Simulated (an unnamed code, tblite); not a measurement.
# C4HCoO4S: which spin state is lowest, part 2 of 2

Is the singlet the ground state of C4HCoO4S? Other spin states are computed and compared level by level.

unnamed code, Gaussian basis; as each input shows.

### Step 14. Broken-symmetry singlet at the fixed geometry, first pass, PBE0-D4/def2-SVP

in.yaml reads:

```yaml
crystal:
  periodic: [false, false, false]
  atoms:
    - {symbol: Co, position_ang: [0.115489, 0.000137, -0.142963]}
    - {symbol: S, position_ang: [-0.101139, 0.074168, 2.174369]}
    - {symbol: H, position_ang: [-1.451821, 0.016031, 2.240699]}
    - {symbol: C, position_ang: [0.038242, -0.067512, -1.898174]}
    - {symbol: O, position_ang: [-0.015441, -0.112063, -3.041884]}
    - {symbol: C, position_ang: [1.912529, 0.086086, 0.039844]}
    - {symbol: O, position_ang: [3.048921, 0.140488, 0.163644]}
    - {symbol: C, position_ang: [-0.718079, 1.582172, -0.014451]}
    - {symbol: O, position_ang: [-1.241732, 2.597222, 0.091974]}
    - {symbol: C, position_ang: [-0.576703, -1.635166, 0.102701]}
    - {symbol: O, position_ang: [-1.010255, -2.681563, 0.284233]}
basis:
  gaussian: {orbitals: def2-SVP}
magnetization: {spin_polarized: true, initial_magnetization: 0}
hamiltonian: {xc: pbe0, dispersion: d4}
output: {orbitals: {seedname: orbitals}}
```

The run is started by

```sh
$ dft run in.yaml --threads 4 --pin off --events-out ev --progress --plain --max-ram 4787MiB
```

Standard output:

```text
Functional definition: PBE0
  name "PBE0"
  cite "Adamo & Barone, J. Chem. Phys. 110, 6158 (1999) doi:10.1063/1.478522"
  cite "Perdew, Burke & Ernzerhof, Phys. Rev. Lett. 77, 3865 (1996) doi:10.1103/PhysRevLett.77.3865"
  parent pbe
  parameter a = 0.25
  parameter kappa = 0.804
  parameter beta = 0.06672455060314922
  exchange = (1 - a)*pbe_x(kappa = kappa, mu = beta*pi^2/3) + a*exact_x
  correlation = pbe_c(beta = beta)
1641 factors; integrals over basis functions are off by at most 1.4e-3 eV
mean field evaluation 1: about -60763.6517 eV, gradient 5.9e1 eV
mean field evaluation 2: about -60454.2401 eV, gradient 2.6e2 eV
mean field evaluation 4: about -60765.5402 eV, gradient 5.7e1 eV
mean field evaluation 8: about -60766.0633 eV, gradient 5.7e1 eV
mean field evaluation 16: about -60774.7793 eV, gradient 1.8e-5 eV
mean field -60774.77931105 eV, -2233.4319450560 hartree, gradient 1.8e-5 eV, S^2 0.000000; 1 other end points of the search recorded, 0 dependent functions left out
reference -60774.77933914 eV, -2233.4319460883 hartree; 50, 50 occupied and 116, 116 virtual orbitals, 1641 factors
Total energy: -60775.13568344 eV, -2233.4450415000 hartree
```

Wall time 10 s (4 threads of Arm Neoverse V1, shared host); peak memory 0.82 GiB.

HOMO -6.70 eV, LUMO -1.97 eV (over both spins); ⟨S²⟩ 0.000 (pure: 0.00).

### Step 15. Broken-symmetry singlet at the fixed geometry, PBE0-D4/def2-TZVP

Changes to in.yaml since step 14:

```diff
@@ -15,5 +15,6 @@
 basis:
-  gaussian: {orbitals: def2-SVP}
+  gaussian: {orbitals: def2-TZVP, initial_orbitals: start.molden}
 magnetization: {spin_polarized: true, initial_magnetization: 0}
 hamiltonian: {xc: pbe0, dispersion: d4}
+scf: {omitted_lower_state_checks: [starts]}
 output: {orbitals: {seedname: orbitals}}
```

Same command.

Standard output (excerpt; [...] marks lines left out):

```text
Functional definition: PBE0
  name "PBE0"
  cite "Adamo & Barone, J. Chem. Phys. 110, 6158 (1999) doi:10.1063/1.478522"
  cite "Perdew, Burke & Ernzerhof, Phys. Rev. Lett. 77, 3865 (1996) doi:10.1103/PhysRevLett.77.3865"
  parent pbe
[...]
2174 factors; their error is unknown
the host lacks memory for fits, so the integrals are decomposed
2324 factors; integrals over basis functions are off by at most 1.3e-3 eV
[...]
mean field -60798.14324044 eV, -2234.2905536246 hartree, gradient 2.9e-5 eV, S^2 0.000000; 0 other end points of the search recorded, 0 dependent functions left out
reference -60798.14327104 eV, -2234.2905547490 hartree; 50, 50 occupied and 286, 286 virtual orbitals, 2324 factors
Total energy: -60798.49961534 eV, -2234.3036501607 hartree
Checks for a lower state left out: starts
```

Wall time 24 s (4 threads of Arm Neoverse V1, shared host); peak memory 1.7 GiB.

Report: HOMO -6.88 eV, LUMO -2.19 eV (over both spins); ⟨S²⟩ 0.000 (pure: 0.00).

### Step 16. Broken-symmetry singlet at the fixed geometry, PBE-D4/def2-TZVP

Changes to in.yaml since step 15:

```diff
@@ -17,3 +17,3 @@
 magnetization: {spin_polarized: true, initial_magnetization: 0}
-hamiltonian: {xc: pbe0, dispersion: d4}
+hamiltonian: {xc: pbe, dispersion: d4}
 scf: {omitted_lower_state_checks: [starts]}
```

Same command.

Standard output:

```text
Functional definition: PBE
  name "PBE"
  cite "Perdew, Burke & Ernzerhof, Phys. Rev. Lett. 77, 3865 (1996) doi:10.1103/PhysRevLett.77.3865"
  parent pbe
  parameter kappa = 0.804
  parameter beta = 0.06672455060314922
  exchange = pbe_x(kappa = kappa, mu = beta*pi^2/3)
  correlation = pbe_c(beta = beta)
these checks for a lower state are left out or cut short: starts
2083 factors; their error is unknown
mean field evaluation 1: about -60799.4822 eV, gradient 1.2e1 eV
mean field evaluation 2: about -60799.9026 eV, gradient 5.2e-1 eV
mean field evaluation 4: about -60799.8895 eV, gradient 1.5e-1 eV
mean field evaluation 8: about -60799.8895 eV, gradient 1.1e-5 eV
mean field -60799.88949774 eV, -2234.3547273967 hartree, gradient 1.1e-5 eV, S^2 0.000000; 0 other end points of the search recorded, 0 dependent functions left out
reference -60799.88953945 eV, -2234.3547289293 hartree; 50, 50 occupied and 286, 286 virtual orbitals, 2083 factors
Total energy: -60800.30131380 eV, -2234.3698613577 hartree
Checks for a lower state left out: starts
```

Run time: 11 s. Hardware: 4 threads of Arm Neoverse V1, shared host; peak memory 0.76 GiB.

Report: HOMO -5.77 eV, LUMO -3.55 eV (over both spins); ⟨S²⟩ 0.000 (pure: 0.00).

### Step 17. Broken-symmetry singlet at the fixed geometry, r2SCAN-D4/def2-TZVP

Changes to in.yaml since step 16:

```diff
@@ -17,3 +17,3 @@
 magnetization: {spin_polarized: true, initial_magnetization: 0}
-hamiltonian: {xc: pbe, dispersion: d4}
+hamiltonian: {xc: r2scan, dispersion: d4}
 scf: {omitted_lower_state_checks: [starts]}
```

Launched as before.

Standard output:

```text
Functional definition: r2SCAN
  name "r2SCAN"
  cite "Furness, Kaplan, Ning, Perdew & Sun, J. Phys. Chem. Lett. 11, 8208 (2020) doi:10.1021/acs.jpclett.0c02405"
  cite "Furness, Kaplan, Ning, Perdew & Sun, J. Phys. Chem. Lett. 11, 9248 (2020) doi:10.1021/acs.jpclett.0c03077"
  parent r2scan
  parameter k0 = 0.174
  parameter k1 = 0.065
  parameter a1 = 4.9479
  exchange = r2scan_x(k0 = k0, k1 = k1, a1 = a1)
  correlation = r2scan_c
these checks for a lower state are left out or cut short: starts
2083 factors; their error is unknown
mean field evaluation 1: about -60816.0686 eV, gradient 7.0e0 eV
mean field evaluation 2: about -60816.2526 eV, gradient 2.7e-1 eV
mean field evaluation 4: about -60816.2394 eV, gradient 1.6e-3 eV
mean field -60816.23941196 eV, -2234.9555756617 hartree, gradient 1.7e-5 eV, S^2 0.000000; 0 other end points of the search recorded, 0 dependent functions left out
reference -60816.23942420 eV, -2234.9555761118 hartree; 50, 50 occupied and 286, 286 virtual orbitals, 2083 factors
Total energy: -60816.34685277 eV, -2234.9595240388 hartree
Checks for a lower state left out: starts
```

Run time: 23 s. Hardware: 4 threads of Arm Neoverse V1, shared host; peak memory 0.87 GiB.

HOMO -6.01 eV, LUMO -3.47 eV (over both spins); ⟨S²⟩ 0.000 (pure: 0.00).

### Step 18. Broken-symmetry singlet less singlet

The singlet's energies are those of its earlier runs, whose logs aren't repeated here.

```csv
level,broken-symmetry singlet less singlet (kcal/mol),time
PBE-D4/def2-TZVP,0.0,17 s
r2SCAN-D4/def2-TZVP,0.0,37 s
PBE0-D4/def2-TZVP,0.0,46 s
```

Times add the two runs; a level without a time comes out of a correlated run.

### Step 19. Summary of results

This closing draws on all 2 parts.

| quantity | value |
| --- | --- |
| triplet less singlet, functionals in def2-TZVP | +14.9 (PBE0-D4) to +46.6 kcal/mol (B2PLYP) |
| mean metal-ligand distance, triplet less singlet | +0.097 Å |
| broken-symmetry singlet | falls back to the closed shell |

What this shows: All functionals put the triplet above the singlet, over a spread of 31.8 kcal/mol. The singlet here is a closed shell; an open-shell singlet can lie lower (see the broken-symmetry run). Letting the spins differ gains next to nothing: the closed shell holds on the levels tried. These are electronic energies, without zero-point motion, entropy or surroundings.
